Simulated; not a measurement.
# AlC2N: what a guessed cell relaxes into, part 2 of 3

Aim: relax a trial structure of AlC2N and see where it ends.

DFT PBE, scalar-relativistic, plane waves, PAW. The steps go on from the part before.

**4. Rough relaxation on the coarse mesh**

input.yaml

```yaml
crystal:
  lattice:
    - [1.73759035, 1.00319826, 5.63775867]
    - [-1.73759035, 1.00319826, 5.63775867]
    - [0.0, -2.00639652, 5.63775867]
  atoms:
    - { symbol: Al, position: [0.49938202, 0.49938202, 0.49938202] }
    - { symbol: C, position: [0.12993902, 0.12993902, 0.12993902] }
    - { symbol: C, position: [0.61976299, 0.61976299, 0.61976299] }
    - { symbol: "N", position: [0.000916, 0.000916, 0.000916] }
basis:
  ecutwfc: 420
kpoints:
  mp_grid: { grid: [6, 6, 6] }
hamiltonian:
  xc: pbe
scf:
  occupations: { method: gaussian, width: 0.1 }
  lower_state_search: "off"
output:
  forces: true
  stress: true
  eigenvalues: true
relax:
  adjacent_minimum: "off"
  f_tol: 0.04
  max_steps: 70
  cell: { stress_tol: 0.4 }
```

The run is started by

```console
> dft run input.yaml --threads 1 --pin off --max-ram 2560MiB --backend cpu --events-out ev --progress --plain --runs-dir out
```

Log:

```text
Warning: RAYON_NUM_THREADS=1 ignored (pool sized by the plan → 1); use --threads N
basis.fft_grid_basis auto: the FFT boxes are laid along the combinations [[1, 0, -1], [0, 1, -1], [0, 0, 1]] of the cell's own vectors, 3.475, 3.475 and 5.984 Å long. The dense box has 24×24×40 points. Along the cell's own vectors, as sized, it would have 40×40×40, 2.78 times as many. Of the 6 symmetry operations that the crystal satisfies within crystal.symmetry.tolerance (time reversal apart; of a slab, those that keep its plane) the dense box along the cell's own vectors carries 6, and the one as laid loses 4 of those. basis.fft_grid_basis: typed keeps the cell's own vectors: state it where this run's energies or levels are differenced outside the engine with another run's, or held beside a run that keeps those vectors.
Engine: dft, x86_64-unknown-linux-gnu
Pseudopotentials: kind: paw
Pseudopotential: Al, paw, valence charge 3, recommended cutoff 420 eV (normal), Al.paw
Pseudopotential: C, paw, valence charge 4, recommended cutoff 420 eV (normal), C.paw
Pseudopotential: N, paw, valence charge 5, recommended cutoff 420 eV (normal), N.paw
Functional definition: PBE
  parameter kappa = 0.804
  parameter beta = 0.06672455060314922
  exchange = pbe_x(kappa = kappa, mu = beta*pi^2/3)
  correlation = pbe_c(beta = beta)
Crystal: 4 atoms, lattice volume = 58.965 Å³
Basis set: ecut = 420 eV, 1135 PW (Γ), FFT grids on a1−a3, a2−a3, a3, exchange–correlation on 48×48×80 points (8 copies of the dense FFT grid, shifted against one another)
Bands: 12, of which v1, the nominal top of the filled ones, is band 8 counted from 1 (7 counted from 0)
Symmetry: 6 space group operations
Space group: R3m (ITA 160), of the structure as read, at distance tolerance 3.9e-5 Å
k-points: 32 of 216 (time reversal used)
Non-local potential: Al, projectors of the file, l = 0: 2, l = 1: 2, l = 2: 1
Non-local potential: C, projectors of the file, l = 0: 2, l = 1: 2, l = 2: 1
Non-local potential: N, projectors of the file, l = 0: 2, l = 1: 2, l = 2: 1
PAW form: soft (Blöchl's): semilocal exchange-correlation on the pseudo side does not see the compensation charge
PAW one-centre angular grid: Al, 110 points (default); XC on 64 Gauss nodes
PAW one-centre angular grid: C, 110 points (default); XC on 64 Gauss nodes
PAW one-centre angular grid: N, 110 points (default); XC on 64 Gauss nodes
Initial density: superposition of atomic densities (neutral atoms: chi_scale 0, normalization atom), corrected by the library's trained network
Initial wavefunctions: pseudopotential atomic-orbital guess
Functional: x = pbe(κ = 0.804, μ = 0.2195149727645171), c = pbe(β = 0.06672455060314922)
SCF iter   1: F=—  HF=-1414.150357 eV  |F-HF|=—  |Δ(HF+E_count)|=         —  Δρ=1.30e-2  dr2=3.33e-1  ethr=1.77e-3  ⟨swp⟩=5.4  Hψ=2331  notcnv=0
preconditioner: auto → none  [metal: Δε(μ)=0.026 eV  Ē_g=7.606 eV  σ=0.100 eV  W_gap=0.15  n_scr=8 (ndim 8)  ℏωp=19.3 eV  f_vac=0.002  D(μ)=2.03/eV (n_scr^D=16)  sad-step TF]
SCF iter   2: F=—  HF=-1414.142302 eV  |F-HF|=—  |Δ(HF+E_count)|=   8.05e-3  Δρ=1.16e-2  dr2=2.58e-1  ethr=1.77e-3  ⟨swp⟩=1.0  Hψ=640  notcnv=0
SCF iter   3: F=—  HF=-1414.118249 eV  |F-HF|=—  |Δ(HF+E_count)|=   2.41e-2  Δρ=2.86e-3  dr2=4.10e-3  ethr=1.61e-3  ⟨swp⟩=1.0  Hψ=384  notcnv=0
SCF iter   4: F=—  HF=-1414.118878 eV  |F-HF|=—  |Δ(HF+E_count)|=   6.29e-4  Δρ=1.11e-3  dr2=6.90e-4  ethr=2.56e-5  ⟨swp⟩=2.3  Hψ=746  notcnv=0
SCF iter   5: F=—  HF=-1414.119017 eV  |F-HF|=—  |Δ(HF+E_count)|=   1.39e-4  Δρ=4.33e-4  dr2=1.73e-4  ethr=4.31e-6  ⟨swp⟩=2.0  Hψ=548  notcnv=0
SCF iter   6: F=—  HF=-1414.118990 eV  |F-HF|=—  |Δ(HF+E_count)|=   2.67e-5  Δρ=1.12e-4  dr2=8.03e-6  ethr=1.08e-6  ⟨swp⟩=2.3  Hψ=553  notcnv=0
SCF iter   7: F=—  HF=-1414.118875 eV  |F-HF|=—  |Δ(HF+E_count)|=   1.15e-4  Δρ=1.79e-5  dr2=1.23e-7  ethr=5.02e-8  ⟨swp⟩=2.1  Hψ=562  notcnv=0
SCF iter   8: F=-1414.118875 eV  HF=-1414.118875 eV  |F-HF|=2.89e-9  |Δ(HF+E_count)|=   1.01e-7  Δρ=2.55e-6  dr2=2.19e-9  ethr=6.25e-10  ⟨swp⟩=4.1  Hψ=1336  notcnv=0
SCF 1 converged in 8 iterations: F = -1414.118875 eV  dr2 = 2.19e-9
relax step   1: F+E_penalty+E_count = -1414.11887546 eV  Δ(F+E_penalty+E_count) = +0.000e0 eV  max|allowed force component| = 2.329e0 eV/Å  Δτ_max = 0.0000 Å  P = -25.745 GPa  Ω = 58.965 Å³  (8 SCF iters, dr2 threshold 1.00e-7 eV, accepted)
Crystal: 4 atoms, lattice volume = 52.017 Å³
Basis set: ecut = 420 eV, 1031 PW (Γ), FFT grids on a1−a3, a2−a3, a3, exchange–correlation on 48×48×80 points (8 copies of the dense FFT grid, shifted against one another)
Initial density: handed on by an earlier stage of this run
Initial wavefunctions: those handed on with the density
SCF iter   1: F=—  HF=-1415.893680 eV  |F-HF|=—  |Δ(HF+E_count)|=         —  Δρ=4.68e-2  dr2=2.56e0  ethr=3.10e-3  ⟨swp⟩=5.4  Hψ=2329  notcnv=0
preconditioner: auto → none  [metal: Δε(μ)=0.061 eV  Ē_g=8.566 eV  σ=0.100 eV  W_gap=0.33  n_scr=8 (ndim 8)  ℏωp=20.6 eV  f_vac=0.000  D(μ)=0.75/eV (n_scr^D=2)]
SCF iter   2: F=—  HF=-1415.562570 eV  |F-HF|=—  |Δ(HF+E_count)|=   3.31e-1  Δρ=1.23e-2  dr2=1.05e-1  ethr=3.10e-3  ⟨swp⟩=2.2  Hψ=778  notcnv=0
SCF iter   3: F=—  HF=-1415.554507 eV  |F-HF|=—  |Δ(HF+E_count)|=   8.06e-3  Δρ=5.08e-3  dr2=1.53e-2  ethr=6.56e-4  ⟨swp⟩=1.0  Hψ=480  notcnv=0
SCF iter   4: F=—  HF=-1415.554088 eV  |F-HF|=—  |Δ(HF+E_count)|=   4.19e-4  Δρ=1.90e-3  dr2=3.10e-3  ethr=9.54e-5  ⟨swp⟩=1.0  Hψ=384  notcnv=0
SCF iter   5: F=—  HF=-1415.553838 eV  |F-HF|=—  |Δ(HF+E_count)|=   2.50e-4  Δρ=5.16e-4  dr2=2.21e-4  ethr=1.94e-5  ⟨swp⟩=1.8  Hψ=509  notcnv=0
SCF iter   6: F=—  HF=-1415.553817 eV  |F-HF|=—  |Δ(HF+E_count)|=   2.11e-5  Δρ=1.19e-4  dr2=7.78e-6  ethr=1.38e-6  ⟨swp⟩=1.1  Hψ=396  notcnv=0
SCF iter   7: F=—  HF=-1415.553820 eV  |F-HF|=—  |Δ(HF+E_count)|=   2.18e-6  Δρ=3.47e-5  dr2=9.61e-7  ethr=4.86e-8  ⟨swp⟩=2.2  Hψ=555  notcnv=0
SCF iter   8: F=-1415.553820 eV  HF=-1415.553820 eV  |F-HF|=3.85e-8  |Δ(HF+E_count)|=   2.16e-7  Δρ=7.47e-6  dr2=5.26e-8  ethr=2.50e-9  ⟨swp⟩=5.0  Hψ=1699  notcnv=0
SCF 2 converged in 8 iterations: F = -1415.553820 eV  dr2 = 5.26e-8
relax step   2: F+E_penalty+E_count = -1415.55381971 eV  Δ(F+E_penalty+E_count) = -1.435e0 eV  max|allowed force component| = 1.702e0 eV/Å  Δτ_max = 0.1030 Å  P = -24.140 GPa  Ω = 52.017 Å³  energy of the carried Pulay correction = +1.513e-2 eV  (8 SCF iters, dr2 threshold 4.00e-7 eV, accepted)
Crystal: 4 atoms, lattice volume = 45.630 Å³
Basis set: ecut = 420 eV, 905 PW (Γ), FFT grids on a1−a3, a2−a3, a3, exchange–correlation on 48×48×80 points (8 copies of the dense FFT grid, shifted against one another)
SCF iter   1: F=—  HF=-1417.413338 eV  |F-HF|=—  |Δ(HF+E_count)|=         —  Δρ=5.43e-2  dr2=2.27e0  ethr=3.10e-3  ⟨swp⟩=4.6  Hψ=2185  notcnv=0
preconditioner: auto → none  [metal: Δε(μ)=0.094 eV  Ē_g=9.783 eV  σ=0.100 eV  W_gap=0.49  n_scr=8 (ndim 8)  ℏωp=22.0 eV  f_vac=0.000  D(μ)=0.51/eV (n_scr^D=2)]
SCF iter   2: F=—  HF=-1417.134022 eV  |F-HF|=—  |Δ(HF+E_count)|=   2.79e-1  Δρ=2.98e-2  dr2=8.49e-1  ethr=3.10e-3  ⟨swp⟩=2.5  Hψ=948  notcnv=0
SCF iter   3: F=—  HF=-1417.046896 eV  |F-HF|=—  |Δ(HF+E_count)|=   8.71e-2  Δρ=7.52e-3  dr2=2.14e-2  ethr=3.10e-3  ⟨swp⟩=2.0  Hψ=620  notcnv=0
SCF iter   4: F=—  HF=-1417.045940 eV  |F-HF|=—  |Δ(HF+E_count)|=   9.57e-4  Δρ=3.00e-3  dr2=4.79e-3  ethr=1.34e-4  ⟨swp⟩=1.7  Hψ=579  notcnv=0
SCF iter   5: F=—  HF=-1417.045818 eV  |F-HF|=—  |Δ(HF+E_count)|=   1.21e-4  Δρ=6.93e-4  dr2=2.76e-4  ethr=2.99e-5  ⟨swp⟩=1.0  Hψ=384  notcnv=0
SCF iter   6: F=—  HF=-1417.045785 eV  |F-HF|=—  |Δ(HF+E_count)|=   3.36e-5  Δρ=1.71e-4  dr2=1.09e-5  ethr=1.73e-6  ⟨swp⟩=2.1  Hψ=552  notcnv=0
SCF iter   7: F=—  HF=-1417.045788 eV  |F-HF|=—  |Δ(HF+E_count)|=   3.39e-6  Δρ=2.83e-5  dr2=4.65e-7  ethr=6.81e-8  ⟨swp⟩=2.6  Hψ=616  notcnv=0
SCF iter   8: F=-1417.045788 eV  HF=-1417.045788 eV  |F-HF|=1.55e-8  |Δ(HF+E_count)|=   1.06e-7  Δρ=7.62e-6  dr2=3.32e-8  ethr=2.50e-9  ⟨swp⟩=4.8  Hψ=1544  notcnv=0
SCF 3 converged in 8 iterations: F = -1417.045788 eV  dr2 = 3.32e-8
relax step   3: F+E_penalty+E_count = -1417.04578805 eV  Δ(F+E_penalty+E_count) = -1.492e0 eV  max|allowed force component| = 2.855e0 eV/Å  Δτ_max = 0.1297 Å  P = -18.698 GPa  Ω = 45.630 Å³  energy of the carried Pulay correction = +3.082e-2 eV  (8 SCF iters, dr2 threshold 4.00e-7 eV, accepted)
[... from here on, the SCF cycles and remarks between the steps are left out ...]
relax step   4: F+E_penalty+E_count = -1417.57381223 eV  Δ(F+E_penalty+E_count) = -5.280e-1 eV  max|allowed force component| = 4.961e0 eV/Å  Δτ_max = 0.1919 Å  P = +7.748 GPa  Ω = 40.030 Å³  energy of the carried Pulay correction = +4.625e-2 eV  (7 SCF iters, dr2 threshold 4.00e-7 eV, accepted)
relax step   5: F+E_penalty+E_count = -1417.81340743 eV  Δ(F+E_penalty+E_count) = -2.396e-1 eV  max|allowed force component| = 2.402e0 eV/Å  Δτ_max = 0.1110 Å  P = -8.401 GPa  Ω = 40.837 Å³  energy of the carried Pulay correction = +4.392e-2 eV  (7 SCF iters, dr2 threshold 4.00e-7 eV, accepted)
relax step   6: F+E_penalty+E_count = -1417.99117925 eV  Δ(F+E_penalty+E_count) = -1.778e-1 eV  max|allowed force component| = 1.377e0 eV/Å  Δτ_max = 0.0535 Å  P = -3.856 GPa  Ω = 39.338 Å³  energy of the carried Pulay correction = +4.828e-2 eV  (6 SCF iters, dr2 threshold 4.00e-7 eV, accepted)
relax step   7: F+E_penalty+E_count = -1418.05208330 eV  Δ(F+E_penalty+E_count) = -6.090e-2 eV  max|allowed force component| = 4.619e-2 eV/Å  Δτ_max = 0.0569 Å  P = +0.149 GPa  Ω = 37.988 Å³  energy of the carried Pulay correction = +5.232e-2 eV  (6 SCF iters, dr2 threshold 4.00e-7 eV, accepted)
relax step   8: F+E_penalty+E_count = -1418.05197807 eV  Δ(F+E_penalty+E_count) = +1.052e-4 eV  max|allowed force component| = 5.687e-2 eV/Å  Δτ_max = 0.0032 Å  P = -0.109 GPa  Ω = 38.025 Å³  energy of the carried Pulay correction = +5.221e-2 eV  (6 SCF iters, dr2 threshold 1.33e-7 eV, accepted)
relax step   9: F+E_penalty+E_count = -1418.05209835 eV  Δ(F+E_penalty+E_count) = -1.203e-4 eV  max|allowed force component| = 3.948e-3 eV/Å  Δτ_max = 0.0017 Å  P = -0.008 GPa  Ω = 38.011 Å³  energy of the carried Pulay correction = +5.225e-2 eV  (6 SCF iters, dr2 threshold 2.02e-7 eV, accepted)
relax step  10: F+E_penalty+E_count = -1418.04219806 eV  Δ(F+E_penalty+E_count) = +9.900e-3 eV  max|allowed force component| = 3.513e-3 eV/Å  Δτ_max = 0.0000 Å  P = -0.458 GPa  Ω = 38.011 Å³  stress off target by 4.73e-1 GPa  SCF on the basis re-selected at this cell (its energy is not comparable with the rows above)  (6 SCF iters)
relax step  11: F+E_penalty+E_count = -1418.04279969 eV  Δ(F+E_penalty+E_count) = -6.016e-4 eV  max|allowed force component| = 1.331e-2 eV/Å  Δτ_max = 0.0015 Å  P = +0.020 GPa  Ω = 37.879 Å³  energy of the carried Pulay correction = +4.177e-4 eV  (6 SCF iters, dr2 threshold 4.00e-7 eV, accepted)
iter 1 solved again at ethr=5.31e-8 eV; its pass at ethr=3.10e-3 eV (dr2=8.49e-6 eV) is discarded
SCF iter   1: F=—  HF=-1418.042582 eV  |F-HF|=—  |Δ(HF+E_count)|=         —  Δρ=1.82e-5  dr2=2.24e-8  ethr=5.31e-8  ⟨swp⟩=3.6  Hψ=3354  notcnv=0
preconditioner: auto → none  [metal: Δε(μ)=0.073 eV  Ē_g=11.114 eV  σ=0.100 eV  W_gap=0.38  n_scr=2 (ndim 8)  ℏωp=24.1 eV  f_vac=0.000  D(μ)=1.41/eV (n_scr^D=16)]
SCF iter   2: F=—  HF=-1418.042434 eV  |F-HF|=—  |Δ(HF+E_count)|=   1.48e-4  Δρ=9.36e-6  dr2=8.30e-9  ethr=1.40e-10  ⟨swp⟩=2.6  Hψ=694  notcnv=0
iter 3 did not close the SCF: its close was put off for the readings that it lacked (scf_convergence_deferred on its scf_iter line)
SCF iter   3: F=-1418.042434 eV  HF=-1418.042434 eV  |F-HF|=3.77e-9  |Δ(HF+E_count)|=   1.32e-8  Δρ=4.09e-6  dr2=9.81e-10  ethr=5.19e-11  ⟨swp⟩=2.6  Hψ=605  notcnv=0
iter 4 did not close the SCF: its close was put off for the readings that it lacked (scf_convergence_deferred on its scf_iter line)
SCF iter   4: F=-1418.042434 eV  HF=-1418.042434 eV  |F-HF|=5.05e-10  |Δ(HF+E_count)|=   3.45e-9  Δρ=1.58e-6  dr2=1.74e-10  ethr=6.13e-12  ⟨swp⟩=2.4  Hψ=603  notcnv=0
iter 5 did not close the SCF: its close was put off for the readings that it lacked (scf_convergence_deferred on its scf_iter line)
SCF iter   5: F=-1418.042434 eV  HF=-1418.042434 eV  |F-HF|=2.21e-11  |Δ(HF+E_count)|=  5.32e-10  Δρ=4.30e-7  dr2=2.69e-11  ethr=1.09e-12  ⟨swp⟩=2.2  Hψ=610  notcnv=0
SCF iter   6: F=-1418.042434 eV  HF=-1418.042434 eV  |F-HF|=2.73e-12  |Δ(HF+E_count)|=  3.07e-11  Δρ=1.70e-7  dr2=9.71e-12  ethr=1.00e-12  ⟨swp⟩=1.8  Hψ=1022  notcnv=0
SCF 12 converged in 6 iterations: F = -1418.042434 eV  dr2 = 9.71e-12
relax step  12: F+E_penalty+E_count = -1418.04243450 eV  Δ(F+E_penalty+E_count) = +3.652e-4 eV  max|allowed force component| = 1.333e-2 eV/Å  Δτ_max = 0.0000 Å  P = +0.008 GPa  Ω = 37.879 Å³  stress off target by 7.11e-2 GPa  SCF on the basis re-selected at this cell (its energy is not comparable with the rows above)  (6 SCF iters)
basis re-selected at this cell: Δ(F+E_penalty+E_count) = +3.652e-4 eV, ΔP = -0.012 GPa vs the last step (what re-selecting the basis moved, of the pressure what is left beyond the Pulay correction that the steps carried, after the strain that the cell walked since its last selection, with what the two solves' SCF thresholds leave and, on support functions, any second-order correction that the steps lacked; it is no measure of the basis error at this ecutwfc). This SCF's stress stands 7.11e-2 GPa from its target on what of the cell is left free (relax.cell.stress_tol is 4.00e-1 GPa) and its largest allowed force component is 1.33e-2 eV/Å (relax.f_tol is 4.00e-2 eV/Å): within both
SCF converged after 6 iterations
Free energy (F): -1418.042434 eV
Harris-Foulkes:  -1418.042434 eV  (|F-HF|=2.73e-12)
Internal energy: -1418.035377 eV  (E = F + TS)
E sigma→0 (E₀):  -1418.038906 eV
Entropy (-TS):   -0.007057 eV (-1.764 meV/atom)
Fermi energy:    9.143271 eV
--- Per-component energies (eV) ---
  E_band       = 14.540590
  E_kinetic    = 324.396570
  E_local      = -460.118967  (includes V_loc(G=0)·N_el)
  E_nonlocal   = 111.108119
  E_hartree    = 147.196881
  E_xc         = -193.704404
  E_vxc        = -221.411976  (∫ρ·V_xc dr)
  E_paw        = -791.441179  (= ΣΔE_a)
  E_vpaw       = -33.826976  (= ΣTr[D̂ρ^β])
  E_aug_tail   = 0.000093  (compensation charges beyond the density's cutoff)
  E_ewald      = -555.472490
  E_smearing   = -0.007057  (= −TS)
  E_closure    = -0.000000  (closes the sum)
  Σ components = -1418.042434   (vs F -1418.042434, Δ=0.00e0)
--- Forces (eV/Å), atoms counted from 1 ---
  atom   1  Al     0.00000000     0.00000000    -0.00122413
  atom   2  C     -0.00000000    -0.00000000     0.01333110
  atom   3  C      0.00000000    -0.00000000    -0.00190984
  atom   4  N     -0.00000000     0.00000000    -0.01018590
  max |Σ_I F_I| component: 1.12e-5 eV/Å
--- Stress (GPa, compression-positive) ---
       -0.023313       0.000000       0.000000
        0.000000      -0.023313       0.000000
        0.000000       0.000000       0.071102
  P = ⅓ Tr σ = 0.0082 GPa (0.082 kbar)
--- Band table (eV; the first three rows and the last of 32) ---
  k-point 0: bands = ["-11.2469", "-4.0641", "-2.1364", "4.0583", "4.0583", "5.5774", "7.6912", "9.4817", "9.4817", "11.7673", "11.7673", "13.4026"]
  k-point 1: bands = ["-10.9093", "-3.7947", "-1.7563", "2.3532", "3.6257", "5.1564", "7.8227", "9.0832", "9.4184", "11.4051", "12.3140", "13.4280"]
  k-point 2: bands = ["-10.0829", "-3.2962", "-1.3716", "1.0695", "2.9177", "3.8850", "5.6639", "8.3703", "9.5327", "12.2723", "13.2723", "13.4294"]
  k-point 31: bands = ["-11.1676", "-5.1991", "0.3401", "3.2346", "4.0590", "4.0590", "8.3772", "9.3019", "9.3019", "12.0934", "12.0934", "12.9211"]
--- Relaxed structure (10 steps of the walk, 10 accepted, 2 SCFs on fresh bases) ---
  F+E_penalty+E_count = -1418.04243450 eV   max|allowed force component| = 1.333e-2 eV/Å   (the final SCF, on the basis selected at the relaxed cell)
  cell:  # Å, volume = 37.8790 Å³
    - [1.4801795801833246, 0.8545820790678301, 4.990905235139852]
    - [-1.4801795801833246, 0.8545820790678301, 4.990905235139852]
    - [2.1999613847533233e-17, -1.70916415813566, 4.990905235139852]
  atoms:
    - { symbol: Al, position: [0.49817633352069757, 0.49817633352069757, 0.49817633352069757] }
    - { symbol: C, position: [0.10565312076205721, 0.10565312076205721, 0.10565312076205721] }
    - { symbol: C, position: [0.6330869003750853, 0.6330869003750853, 0.6330869003750853] }
    - { symbol: N, position: [0.013083675342159812, 0.013083675342159812, 0.013083675342159816] }
```

Wall time 36 s (1 thread of Intel Xeon Platinum 8259CL at 2.50GHz (Skylake/Cascade Lake), shared host); peak memory 0.4 GiB.

The steps of the relaxation:

| step | E - E(step 1) (eV/cell) | largest force component (eV/Å) | pressure (GPa) | volume (Å³) |
| --- | --- | --- | --- | --- |
| 1 | 0.0000 | 2.3293 | -25.74 | 58.96 |
| 2 | -1.4349 | 1.7025 | -24.14 | 52.02 |
| 3 | -2.9269 | 2.8550 | -18.70 | 45.63 |
| 4 | -3.4549 | 4.9613 | 7.75 | 40.03 |
| 5 | -3.6945 | 2.4024 | -8.40 | 40.84 |
| 6 | -3.8723 | 1.3774 | -3.86 | 39.34 |
| 7 | -3.9332 | 0.0462 | 0.15 | 37.99 |
| 8 | -3.9331 | 0.0569 | -0.11 | 38.03 |
| 9 | -3.9332 | 0.0039 | -0.01 | 38.01 |
| 10 | -3.9233 | 0.0035 | -0.46 | 38.01 |
| 11 | -3.9239 | 0.0133 | 0.02 | 37.88 |
| 12 | -3.9236 | 0.0133 | 0.01 | 37.88 |

Step 1 is the start. Steps 10, 12 each repeat the geometry before them on a plane-wave basis chosen anew, so the energy can jump there without any move.

Lengths and angles in the start's conventional setting:

|  | before | after | change |
| --- | --- | --- | --- |
| a (Å) | 3.475 | 2.960 | -14.8 % |
| b (Å) | 3.475 | 2.960 | -14.8 % |
| c (Å) | 16.913 | 14.973 | -11.5 % |
| volume (Å³/atom) | 14.74 | 9.47 | -35.8 % |
| shortest distance (Å) | 2.036 | 1.386 | -31.9 % |
| space group (0.01 Å) | R3m | R3m | same |

The run keeps the 6 symmetry operations of the start, so it could not have lowered the symmetry.

**5. Spin check on a coarse mesh**

input.yaml

```yaml
crystal:
  lattice:
    - [1.4801795802, 0.8545820791, 4.9909052351]
    - [-1.4801795802, 0.8545820791, 4.9909052351]
    - [0.0, -1.7091641581, 4.9909052351]
  atoms:
    - { symbol: Al, position: [0.5018236665, 0.5018236665, 0.5018236665] }
    - { symbol: C, position: [0.8943468792, 0.8943468792, 0.8943468792], spin: 1.0 }
    - { symbol: C, position: [0.3669130996, 0.3669130996, 0.3669130996], spin: 1.0 }
    - { symbol: "N", position: [0.9869163247, 0.9869163247, 0.9869163247], spin: 1.0 }
basis:
  ecutwfc: 420
kpoints:
  mp_grid: { grid: [6, 6, 6] }
hamiltonian:
  xc: pbe
scf:
  occupations: { method: gaussian, width: 0.1 }
  lower_state_search: "off"
output:
  forces: true
  stress: true
  eigenvalues: true
  populations: true
magnetization:
  spin_polarized: true
```

The run is started by

```console
> dft run input.yaml --threads 1 --pin off --max-ram 2560MiB --backend cpu --events-out ev --progress --plain --runs-dir out
```

Log, shortened:

```text
[...]
SCF converged after 22 iterations
Magnetization: 0.0000 μB (8.0000 up, 8.0000 down)
Absolute magnetization: 0.0000 μB (∫|ρ↑−ρ↓|, with the PAW one-centre terms)
Spin contamination: 0.0000 ħ² per cell (⟨S²⟩ above its minimum at these occupations)
[...]
--- Band table (eV; the first three rows and the last of 64) ---
  k-point 0 ↑: bands = ["-11.2469", "-4.0641", "-2.1364", "4.0583", "4.0583", "5.5774", "7.6912", "9.4817", "9.4817", "11.7673", "11.7673", "13.4026", "16.5325", "19.7783"]
[...]
--- Löwdin populations: 4 sites ---
  site symbol       q [e]    m [muB]
     0     Al      2.1483    -0.0000
     1      C      4.6898     0.0000
     2      C      4.1369    -0.0000
     3      N      4.9362     0.0000
  spilling = 0.005554 (of n_electrons = 16.000000)
```

Run time: 11 s. Hardware: 1 thread of Intel Xeon Platinum 8259CL at 2.50GHz (Skylake/Cascade Lake), shared host; peak memory 0.36 GiB.

By site:

| atom | Löwdin electrons |
| --- | --- |
| Al1 | 2.15 |
| C2 | 4.69 |
| C3 | 4.14 |
| N4 | 4.94 |

The same cell is solved with trial moments on C and N. The largest site moment that stays is 0.00 μB and the cell's total 0.00 μB. The workflow keeps spin only above 0.25 μB on a site, so the next run goes without spin.

(Part 2 of 3 ends here.)
